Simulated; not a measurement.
**CH₆BNO: a spread of methods and bases**

Aim: run CH₆BNO under a spread of inputs, and see what each costs and gives.

Computed with an electronic-structure code, Gaussian basis. Level: the settings change from run to run.

## Step 1: The relaxed structure

The geometry comes from an earlier relaxation with PBE0-D4 in a triple-zeta def2 set; it is a stationary point, not always the lowest conformer.

SMILES `CB(N)O`, 10 atoms, charge 0, spin multiplicity 1.

Atoms are counted from 1 here; the program's logs count them from 0.

Bond lengths: C1–B2 1.579 Å, C1–H5 1.095 Å, C1–H6 1.092 Å, C1–H7 1.095 Å, B2–N3 1.404 Å, B2–O4 1.379 Å, N3–H8 1.005 Å, N3–H9 1.002 Å, O4–H10 0.957 Å. Angles: B2–C1–H5 110.9°, B2–C1–H6 113.4°, B2–C1–H7 110.9°, H5–C1–H6 107.4°, H5–C1–H7 106.5°, H6–C1–H7 107.4°, C1–B2–N3 122.1°, C1–B2–O4 121.6°, N3–B2–O4 116.3°, B2–N3–H8 122.2°, B2–N3–H9 123.1°, H8–N3–H9 114.6°, B2–O4–H10 112.7°.

## Step 2: PBE/cc-pVDZ

Set apart from the defaults: D3(BJ) dispersion, high accuracy.

in.yaml

```yaml
crystal:
  periodic: [false, false, false]
  atoms:
    - {symbol: C, position_ang: [-0.968838, 0.700537, -0.137491]}
    - {symbol: B, position_ang: [0.364890, -0.143030, -0.097626]}
    - {symbol: N, position_ang: [0.612711, -1.099060, 0.899574]}
    - {symbol: O, position_ang: [1.352589, 0.021524, -1.045865]}
    - {symbol: H, position_ang: [-1.506469, 0.537347, -1.077628]}
    - {symbol: H, position_ang: [-1.656673, 0.463691, 0.676899]}
    - {symbol: H, position_ang: [-0.754654, 1.773244, -0.083261]}
    - {symbol: H, position_ang: [1.460989, -1.637725, 0.926803]}
    - {symbol: H, position_ang: [-0.034352, -1.301332, 1.637871]}
    - {symbol: H, position_ang: [1.129807, 0.684815, -1.699296]}
basis:
  gaussian: {orbitals: cc-pVDZ}
hamiltonian: {xc: {name: PBE}, dispersion: d3bj}
accuracy: high
output: {forces: true}
```

Command:

```sh
$ dft run in.yaml --threads 2 --pin off --events-out ev --progress --plain --max-ram 32768MiB --backend cpu
```

Standard output, shortened:

```text
Functional definition: PBE
  name "PBE"
  cite "Perdew, Burke & Ernzerhof, Phys. Rev. Lett. 77, 3865 (1996) doi:10.1103/PhysRevLett.77.3865"
  parent pbe
[...]
2052 factors; integrals over basis functions are off by at most 3.4e-9 eV
[...]
mean field -5344.44782931 eV, -196.4048351302 hartree, gradient 6.4e-8 eV, S^2 0.000000; 0 other end points of the search recorded, 0 dependent functions left out
[...]
reference -5344.44783264 eV, -196.4048352526 hartree; 16, 16 occupied and 70, 70 virtual orbitals, 2052 factors
Total energy: -5344.59862271 eV, -196.4103766857 hartree
Atom 0 at    -0.968838     0.700537    -0.137491 Å, force     0.274154    -0.232544     0.082148 eV/Å
Atom 1 at     0.364890    -0.143030    -0.097626 Å, force    -0.270922     0.203760    -0.048770 eV/Å
Atom 2 at     0.612711    -1.099060     0.899574 Å, force    -0.054204     0.159769    -0.156822 eV/Å
Atom 3 at     1.352589     0.021524    -1.045865 Å, force     0.729094    -0.532461     0.109855 eV/Å
Atom 4 at    -1.506469     0.537347    -1.077628 Å, force    -0.278243    -0.071779    -0.469430 eV/Å
Atom 5 at    -1.656673     0.463691     0.676899 Å, force    -0.378886    -0.102174     0.413385 eV/Å
Atom 6 at    -0.754654     1.773244    -0.083261 Å, force     0.094732     0.541804     0.024177 eV/Å
Atom 7 at     1.460989    -1.637725     0.926803 Å, force     0.549842    -0.357057     0.027914 eV/Å
Atom 8 at    -0.034352    -1.301332     1.637871 Å, force    -0.419105    -0.136902     0.485239 eV/Å
Atom 9 at     1.129807     0.684815    -1.699296 Å, force    -0.246462     0.527583    -0.467697 eV/Å
Dipole moment:    -0.109372     0.001809     0.079995 e Å
```

It took 4.3 s on 2 threads, shared host.

Largest force 0.909 eV/Å, dipole 0.65 D.

## Step 3: SPW92/aug-pcseg-2

Options: atoms shaken by 0.08 Å, the search for lower states set to light.

in.yaml

```yaml
crystal:
  periodic: [false, false, false]
  atoms:
    - {symbol: C, position_ang: [-0.973329, 0.787786, -0.138185]}
    - {symbol: B, position_ang: [0.218751, -0.100818, -0.150484]}
    - {symbol: N, position_ang: [0.483887, -1.005302, 0.800825]}
    - {symbol: O, position_ang: [1.350341, -0.028380, -0.921861]}
    - {symbol: H, position_ang: [-1.359818, 0.480294, -1.054581]}
    - {symbol: H, position_ang: [-1.643703, 0.396834, 0.763406]}
    - {symbol: H, position_ang: [-0.856026, 1.725836, -0.047291]}
    - {symbol: H, position_ang: [1.429788, -1.653005, 0.827361]}
    - {symbol: H, position_ang: [-0.079066, -1.284980, 1.621505]}
    - {symbol: H, position_ang: [0.904699, 0.724397, -1.689593]}
basis:
  gaussian: {orbitals: aug-pcseg-2}
hamiltonian: {xc: {name: SPW92}}
scf: {lower_state_search: light}
output: {forces: true}
```

Same command.

Standard output, shortened:

```text
Functional definition: SPW92
  name "SPW92"
  cite "Dirac, Proc. Camb. Phil. Soc. 26, 376 (1930) doi:10.1017/S0305004100016108"
  cite "Slater, Phys. Rev. 81, 385 (1951) doi:10.1103/PhysRev.81.385"
  cite "Perdew & Wang, Phys. Rev. B 45, 13244 (1992) doi:10.1103/PhysRevB.45.13244"
[...]
1149 factors; their error is unknown
[...]
mean field -5305.93822991 eV, -194.9896334553 hartree, gradient 1.5e-5 eV, S^2 0.000000; 0 other end points of the search recorded, 0 dependent functions left out
[...]
reference -5305.93829283 eV, -194.9896357674 hartree; 16, 16 occupied and 306, 306 virtual orbitals, 1149 factors
Total energy: -5305.93829283 eV, -194.9896357674 hartree
Atom 0 at    -0.973329     0.787786    -0.138185 Å, force    -2.426357    -7.044214     2.530798 eV/Å
Atom 1 at     0.218751    -0.100818    -0.150484 Å, force     2.706769     0.224127     0.674404 eV/Å
Atom 2 at     0.483887    -1.005302     0.800825 Å, force     2.368543    -5.208203     3.880235 eV/Å
Atom 3 at     1.350341    -0.028380    -0.921861 Å, force    -2.394931     4.315470    -5.103310 eV/Å
Atom 4 at    -1.359818     0.480294    -1.054581 Å, force    -1.865431    -0.084849    -2.027549 eV/Å
Atom 5 at    -1.643703     0.396834     0.763406 Å, force     0.865162     0.817097    -1.884659 eV/Å
Atom 6 at    -0.856026     1.725836    -0.047291 Å, force     0.989748     7.241789     0.445408 eV/Å
Atom 7 at     1.429788    -1.653005     0.827361 Å, force    -2.952616     2.282620    -0.484074 eV/Å
Atom 8 at    -0.079066    -1.284980     1.621505 Å, force     0.091927     0.438586    -0.675366 eV/Å
Atom 9 at     0.904699     0.724397    -1.689593 Å, force     2.617187    -2.982423     2.644113 eV/Å
Dipole moment:    -0.233457     0.003242     0.081890 e Å
```

Run time: 5.5 s. Hardware: 2 threads, shared host.

Largest force 7.868 eV/Å, dipole 1.19 D.

## Step 4: wB97X/aug-pcseg-2

in.yaml

```yaml
crystal:
  periodic: [false, false, false]
  atoms:
    - {symbol: C, position_ang: [-0.968838, 0.700537, -0.137491]}
    - {symbol: B, position_ang: [0.364890, -0.143030, -0.097626]}
    - {symbol: N, position_ang: [0.612711, -1.099060, 0.899574]}
    - {symbol: O, position_ang: [1.352589, 0.021524, -1.045865]}
    - {symbol: H, position_ang: [-1.506469, 0.537347, -1.077628]}
    - {symbol: H, position_ang: [-1.656673, 0.463691, 0.676899]}
    - {symbol: H, position_ang: [-0.754654, 1.773244, -0.083261]}
    - {symbol: H, position_ang: [1.460989, -1.637725, 0.926803]}
    - {symbol: H, position_ang: [-0.034352, -1.301332, 1.637871]}
    - {symbol: H, position_ang: [1.129807, 0.684815, -1.699296]}
basis:
  gaussian: {orbitals: aug-pcseg-2}
hamiltonian: {xc: {name: wB97X}}
```

Same command.

Standard output, shortened:

```text
Functional definition: wB97X
  name "wB97X"
  cite "Chai & Head-Gordon, J. Chem. Phys. 128, 084106 (2008) doi:10.1063/1.2834918"
  cite "Becke, J. Chem. Phys. 107, 8554 (1997) doi:10.1063/1.475007"
[...]
  # The coefficients of nought are those of the uniform gas.
[...]
      + exact_x_lr(omega)
[...]
      + integral(e_c_pw_opposite_spin*poly(b97_u_opposite, 1, cos1, cos2, cos3, cos4))
1149 factors; their error is unknown
597 factors; integrals over basis functions are off by at most 1.8e-5 eV
[...]
mean field -5352.19082867 eV, -196.6893851083 hartree, gradient 2.7e-5 eV, S^2 0.000000; 0 other end points of the search recorded, 0 dependent functions left out
reference -5352.19077450 eV, -196.6893831175 hartree; 16, 16 occupied and 306, 306 virtual orbitals, 1149 factors
Total energy: -5352.19077450 eV, -196.6893831175 hartree
```

Wall time 16 s (2 threads, shared host); peak memory 0.99 GiB.

## Step 5: r2SCAN50/pcseg-2

This run has coordinates scaled by 1.25, D3(BJ) with three-body dispersion, high accuracy.

in.yaml

```yaml
crystal:
  periodic: [false, false, false]
  atoms:
    - {symbol: C, position_ang: [-1.211048, 0.875671, -0.171863]}
    - {symbol: B, position_ang: [0.456112, -0.178788, -0.122033]}
    - {symbol: N, position_ang: [0.765889, -1.373825, 1.124467]}
    - {symbol: O, position_ang: [1.690736, 0.026905, -1.307331]}
    - {symbol: H, position_ang: [-1.883086, 0.671683, -1.347035]}
    - {symbol: H, position_ang: [-2.070841, 0.579614, 0.846124]}
    - {symbol: H, position_ang: [-0.943317, 2.216555, -0.104076]}
    - {symbol: H, position_ang: [1.826236, -2.047156, 1.158504]}
    - {symbol: H, position_ang: [-0.042940, -1.626665, 2.047338]}
    - {symbol: H, position_ang: [1.412259, 0.856019, -2.124120]}
basis:
  gaussian: {orbitals: pcseg-2}
hamiltonian: {xc: {name: r2SCAN50}, dispersion: d3bjatm}
accuracy: high
```

Same command.

Standard output, shortened:

```text
Functional definition: r2SCAN50
  name "r2SCAN50"
  cite "Bursch, Neugebauer, Ehlert & Grimme, J. Chem. Phys. 156, 134105 (2022) doi:10.1063/5.0086040"
  cite "Furness, Kaplan, Ning, Perdew & Sun, J. Phys. Chem. Lett. 11, 8208 (2020) doi:10.1021/acs.jpclett.0c02405"
  cite "Furness, Kaplan, Ning, Perdew & Sun, J. Phys. Chem. Lett. 11, 9248 (2020) doi:10.1021/acs.jpclett.0c03077"
  parent r2scan
[...]
3784 factors; integrals over basis functions are off by at most 2.7e-8 eV
[...]
mean field -5338.65780501 eV, -196.1920556620 hartree, gradient 5.9e-8 eV, S^2 0.000000; 0 other end points of the search recorded, 0 dependent functions left out
reference -5338.65780583 eV, -196.1920556918 hartree; 16, 16 occupied and 188, 188 virtual orbitals, 3784 factors
Total energy: -5338.71151352 eV, -196.1940294131 hartree
```

It took 20 s on 2 threads, shared host; peak memory 1.1 GiB.

## Step 6: B2GP-PLYP/6-31G*

Options: multiplicity 3, density fitting with def2-universal-jkfit.

in.yaml

```yaml
crystal:
  periodic: [false, false, false]
  atoms:
    - {symbol: C, position_ang: [-0.968838, 0.700537, -0.137491]}
    - {symbol: B, position_ang: [0.364890, -0.143030, -0.097626]}
    - {symbol: N, position_ang: [0.612711, -1.099060, 0.899574]}
    - {symbol: O, position_ang: [1.352589, 0.021524, -1.045865]}
    - {symbol: H, position_ang: [-1.506469, 0.537347, -1.077628]}
    - {symbol: H, position_ang: [-1.656673, 0.463691, 0.676899]}
    - {symbol: H, position_ang: [-0.754654, 1.773244, -0.083261]}
    - {symbol: H, position_ang: [1.460989, -1.637725, 0.926803]}
    - {symbol: H, position_ang: [-0.034352, -1.301332, 1.637871]}
    - {symbol: H, position_ang: [1.129807, 0.684815, -1.699296]}
basis:
  gaussian: {orbitals: "6-31G*", fitting: {mean_field: def2-universal-jkfit}}
magnetization: {spin_polarized: true, initial_magnetization: 2}
hamiltonian: {xc: {name: B2GP-PLYP}}
```

The command is unchanged.

Standard output, shortened:

```text
Functional definition: B2GP-PLYP
  name "B2GP-PLYP"
  cite "Karton, Tarnopolsky, Lamère, Schatz & Martin, J. Phys. Chem. A 112, 12868 (2008) doi:10.1021/jp801805p"
  cite "Becke, Phys. Rev. A 38, 3098 (1988) doi:10.1103/PhysRevA.38.3098"
  cite "Lee, Yang & Parr, Phys. Rev. B 37, 785 (1988) doi:10.1103/PhysRevB.37.785"
[...]
412 factors; integrals over basis functions are off by at most 5.4e-2 eV
[...]
mean field -5329.98706733 eV, -195.8734119295 hartree, gradient 7.3e-6 eV, S^2 2.012727; 2 other end points of the search recorded, 0 dependent functions left out
4 core orbitals not correlated: weight in the atoms' cores, before any rotation towards them, 1.000 or more for the frozen orbitals, at most 0.000 for the correlated occupied ones
reference -5329.98715943 eV, -195.8734153140 hartree; 13, 11 occupied and 55, 57 virtual orbitals, 412 factors
second order -16.38076101 eV of doubles, -0.00000000 eV of singles
Total energy: -5335.88423339 eV, -196.0901287849 hartree
```

It took 3.7 s on 2 threads, shared host.

⟨S²⟩ 2.013.

(Part 1 of 2 ends here.)
